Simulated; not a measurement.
# CdHClO (P6_3mc): relaxation of cell and ions

What cell does CdHClO (P6_3mc) relax to? A script is to give a relaxation of cell and ions; the system is CdHClO (P6_3mc).

Program: an electronic-structure code, driven from Python. Level of theory: DFT PBEsol, plane waves, PAW. These are calculated values, not measurements.

## (1) The system

Symmetry: P6_3mc, No. 186, hexagonal system. Conventional cell: a = 3.665 Å, b = 3.665 Å, c = 10.230 Å, α = 90.00°, β = 90.00°, γ = 120.00°. Cd (site symmetry 3m) is surrounded by 3 O at 2.27 Å and 3 Cl at 2.70 Å. H (site symmetry 3m) has 1 O at 0.93 Å as nearest neighbours. Around Cl (site symmetry 3m) lie 3 H at 2.70 Å and 3 Cd at 2.70 Å. Around O (site symmetry 3m) lie 1 H at 0.93 Å.

No structure file is read: the coordinates are typed or built in the script.

## (2) The script

The input, vcrelax_cdhclo.py:

```python
# -*- coding: utf-8 -*-
import json

import dft
from ase import Atoms
from ase.neighborlist import neighbor_list
import matplotlib.pyplot as plt
import numpy as np

def edges_and_angles(cell):
    cell = np.asarray(cell)
    a, b, c = np.linalg.norm(cell, axis=1)
    cosines = cell[1] @ cell[2] / (b * c), cell[0] @ cell[2] / (a * c), cell[0] @ cell[1] / (a * b)
    return (a, b, c, *np.degrees(np.arccos(cosines)))

atoms = Atoms(
    ["Cd", "Cd", "H", "H", "Cl", "Cl", "O", "O"],
    scaled_positions=[
        (1 / 3, 2 / 3, 0.00791),
        (2 / 3, 1 / 3, 0.50791),
        (0.0, 0.0, 0.18),
        (0.0, 0.0, 0.68),
        (1 / 3, 2 / 3, 0.3433),
        (2 / 3, 1 / 3, 0.8433),
        (0.0, 0.0, 0.0892),
        (0.0, 0.0, 0.5892),
    ],
    cell=[
        (3.6648, 0.0, 0.0),
        (-1.8324, 3.17381, 0.0),
        (0.0, 0.0, 10.2305),
    ],
    pbc=True,
)
cell = dft.Crystal.from_ase(atoms)

calculation = (
    cell.calculation()
    .occupations("Fixed")
    .basis(24 * dft.Ha)
    .kpoints(spacing=0.4)
    .functional(dft.Functional.PBESOL)
    .relax(cell=True)
)
out = calculation.run(events_out="events.ndjson")
with open("events.ndjson") as stream:
    events = [json.loads(line) for line in stream]
steps = [e["data"] for e in events if e["event"] == "relax_step"]
report = out.report
print("step   energy (eV)     max comp. (eV/A)   P (GPa)  SCF")
for s in steps:
    print(f"{s['step']:4d} {s['lagrangian_ev']:15.5f} {s['allowed_force_max_ev_ang']:12.4f} {s['pressure_gpa']:10.3f} {s['n_scf']:5d}")

first, last = steps[0], steps[-1]
symbols = [site.symbol for site in out.lattice.sites]
print(f"energy gained {first['lagrangian_ev'] - last['lagrangian_ev']:.4f} eV in {len(steps) - 1} steps")
for label, vectors in (("before", first["cell_ang"]), ("after", out.lattice.cell_ang)):
    print(label, "a b c (A) {:.4f} {:.4f} {:.4f}  angles {:.2f} {:.2f} {:.2f}".format(*edges_and_angles(vectors)), f" V = {abs(np.linalg.det(vectors)):.3f} A^3")
print("final stress xx yy zz (GPa, compression positive):", np.round(np.diag(report["stress_gpa"]), 3) + 0.0)

fig, (top, bottom) = plt.subplots(2, 1, sharex=True, figsize=(4.5, 4))
top.plot([s["lagrangian_ev"] - last["lagrangian_ev"] for s in steps], "o-")
top.set_ylabel("E - E(final) (eV)")
bottom.semilogy([max(s["allowed_force_max_ev_ang"], 1e-6) for s in steps], "s-")
bottom.set(xlabel="step", ylabel="largest force (eV/A)")
fig.tight_layout()
fig.savefig("relax.png", dpi=100)

change = np.array(last["positions_ang"]) @ np.linalg.inv(last["cell_ang"]) - np.array(first["positions_ang"]) @ np.linalg.inv(first["cell_ang"])
moved = np.linalg.norm(change @ np.array(last["cell_ang"]), axis=1)
print("displacement within the cell, strain taken out (A):", " ".join(f"{s}:{d:.3f}" for s, d in zip(symbols, moved)))

final = Atoms(symbols, positions=last["positions_ang"], cell=out.lattice.cell_ang, pbc=True)
i, j, d = neighbor_list("ijd", final, 4.5)
print("neighbours within 1.2 times the shortest distance of each atom (A)")
for atom in range(len(final)):
    near = [m for m in np.argsort(d) if i[m] == atom]
    shell = [m for m in near if d[m] < 1.2 * d[near[0]]]
    print(f"{symbols[atom]}{atom} ({len(shell)}):", ", ".join(f"{symbols[j[m]]} {d[m]:.3f}" for m in shell))

energy = report["free_energy_ev"]
print("CdHClO: {:.6f} eV = {:.6f} Ry = {:.6f} Ha".format(energy, energy / 13.605693, energy / 27.211386))
print("Fermi level {:.4f} eV, {} k-points, {} symmetry operations".format(report["fermi_energy_ev"], report["n_kpoints"], report["n_symmetry_ops"]))

used = report["setup"]
print("cutoffs (eV):", used["ecut_ev"], used["ecutrho_ev"], " FFT grid:", used["fft_dense"])
print("cell volume {:.3f} A^3, {} symmetry operations".format(used["cell_volume_ang3"], used["n_sym_ops"]))
```

## (3) The input behind the calls

The package turns the script's settings into the engine's input:

```yaml
crystal:
  lattice:
    - [3.6648, 0.0, 0.0]
    - [-1.8324, 3.17381, 0.0]
    - [0.0, 0.0, 10.2305]
  atoms:
    - { symbol: Cd, position: [0.3333333333333333, 0.6666666666666665, 0.00791] }
    - { symbol: Cd, position: [0.6666666666666666, 0.33333333333333326, 0.50791] }
    - { symbol: H, position: [0.0, 0.0, 0.18] }
    - { symbol: H, position: [0.0, 0.0, 0.68] }
    - { symbol: Cl, position: [0.3333333333333333, 0.6666666666666665, 0.3433] }
    - { symbol: Cl, position: [0.6666666666666666, 0.33333333333333326, 0.8432999999999999] }
    - { symbol: O, position: [0.0, 0.0, 0.0892] }
    - { symbol: O, position: [0.0, 0.0, 0.5892] }
basis:
  ecutwfc: 653.073269903712
kpoints:
  mp_grid:
    kspacing: 0.4
hamiltonian:
  xc: pbesol
scf:
  occupations:
    method: fixed
relax:
  cell: {}
```

## (4) Launch

Started as:

```console
$ python vcrelax_cdhclo.py
```

The program printed:

```text
step   energy (eV)     max comp. (eV/A)   P (GPa)  SCF
   1    -19646.46366       2.9173      1.554     8
   2    -19646.58984       0.6852      0.807     6
   3    -19646.59782       0.1341      0.202     7
   4    -19646.60539       0.0382      0.049     7
   5    -19646.60554       0.0287      0.029     5
   6    -19646.60580       0.0121      0.002     6
   7    -19646.60583       0.0065     -0.018     5
   8    -19646.60580       0.0065     -0.021     4
energy gained 0.1421 eV in 7 steps
before a b c (A) 3.6648 3.6648 10.2305  angles 90.00 90.00 120.00  V = 118.995 A^3
after a b c (A) 3.6588 3.6588 10.2111  angles 90.00 90.00 120.00  V = 118.379 A^3
final stress xx yy zz (GPa, compression positive): [-0.018 -0.018 -0.027]
displacement within the cell, strain taken out (A): Cd:0.000 Cd:0.000 H:0.027 H:0.027 Cl:0.000 Cl:0.000 O:0.027 O:0.027
neighbours within 1.2 times the shortest distance of each atom (A)
Cd0 (6): O 2.260, O 2.260, O 2.260, Cl 2.699, Cl 2.699, Cl 2.699
Cd1 (6): O 2.260, O 2.260, O 2.260, Cl 2.699, Cl 2.699, Cl 2.699
H2 (1): O 0.981
H3 (1): O 0.981
Cl4 (6): H 2.675, H 2.675, H 2.675, Cd 2.699, Cd 2.699, Cd 2.699
Cl5 (6): H 2.675, H 2.675, H 2.675, Cd 2.699, Cd 2.699, Cd 2.699
O6 (1): H 0.981
O7 (1): H 0.981
CdHClO: -19646.605797 eV = -1443.998905 Ry = -721.999453 Ha
Fermi level 5.3579 eV, 10 k-points, 12 symmetry operations
cutoffs (eV): 653.073269903712 2612.293079614848  FFT grid: [32, 32, 90]
cell volume 118.379 A^3, 12 symmetry operations
```

It took 45 s on 1 thread of Intel Xeon Platinum 8375C at 2.90GHz (Ice Lake), shared host; peak memory 0.6 GiB.

## (5) Size and end state of the run

The report of the run holds:

```
                                                                  item         value
                                                     SCF cycles in all            48
                                                       k-points solved            10
                                                           plane waves          4489
                                                                 bands            42
                                                     valence electrons            68
                                                      free energy (eV)  -19646.60580
                                                      Fermi level (eV)         5.358
lowest empty less highest filled level on the mesh, by band count (eV)         2.437
                              pressure (GPa; positive when compressed)         -0.02
```

## (6) How the relaxation went

The steps of the relaxation:

| step | energy from step 1 (eV/cell) | largest force component (eV/Å) | pressure (GPa) | volume (Å³) |
| --- | --- | --- | --- | --- |
| 1 | 0.0000 | 2.9173 | 1.55 | 118.99 |
| 2 | -0.1262 | 0.6852 | 0.81 | 119.43 |
| 3 | -0.1342 | 0.1341 | 0.20 | 116.66 |
| 4 | -0.1417 | 0.0382 | 0.05 | 118.50 |
| 5 | -0.1419 | 0.0287 | 0.03 | 118.50 |
| 6 | -0.1421 | 0.0121 | 0.00 | 118.40 |
| 7 | -0.1422 | 0.0065 | -0.02 | 118.38 |
| 8 | -0.1421 | 0.0065 | -0.02 | 118.38 |

Step 1 is the start. Step 8 repeats the geometry before it on a plane-wave basis chosen anew for that cell, so its energy need not be comparable with the rows above.

|  | before | after | change |
| --- | --- | --- | --- |
| a (Å) | 3.665 | 3.659 | -0.2 % |
| b (Å) | 3.665 | 3.659 | -0.2 % |
| c (Å) | 10.230 | 10.211 | -0.2 % |
| volume (Å³/atom) | 14.87 | 14.80 | -0.5 % |
| shortest distance (Å) | 0.929 | 0.981 | +5.6 % |
| space group (0.01 Å) | P6_3mc | P6_3mc | same |

The run keeps the 12 symmetry operations of the start, so it could not have lowered the symmetry.

## (7) Results

| quantity | value |
| --- | --- |
| free energy | -19646.6058 eV (-2455.8257 eV/atom) |
| moves of the relaxation | 6 |
| energy gained (ahead of the last change of basis) | 17.8 meV/atom |
| last largest force component | 0.0065 eV/Å |
| relaxed conventional cell | a = 3.659 Å, b = 3.659 Å, c = 10.211 Å, α = 90.00°, β = 90.00°, γ = 120.00° |
| space group at the end | P6_3mc |

The volume shrank by 0.5 % over 6 moves, and the space group stayed P6_3mc. Reading the output:
- An absolute Fermi energy rests on an arbitrary zero of the periodic potential and has no direct meaning.
- Energies along a relaxation are free energies. Rows at an unchanged volume are solved on a plane-wave basis chosen afresh for that cell, so the energy jumps there and such rows are no steps of the walk.
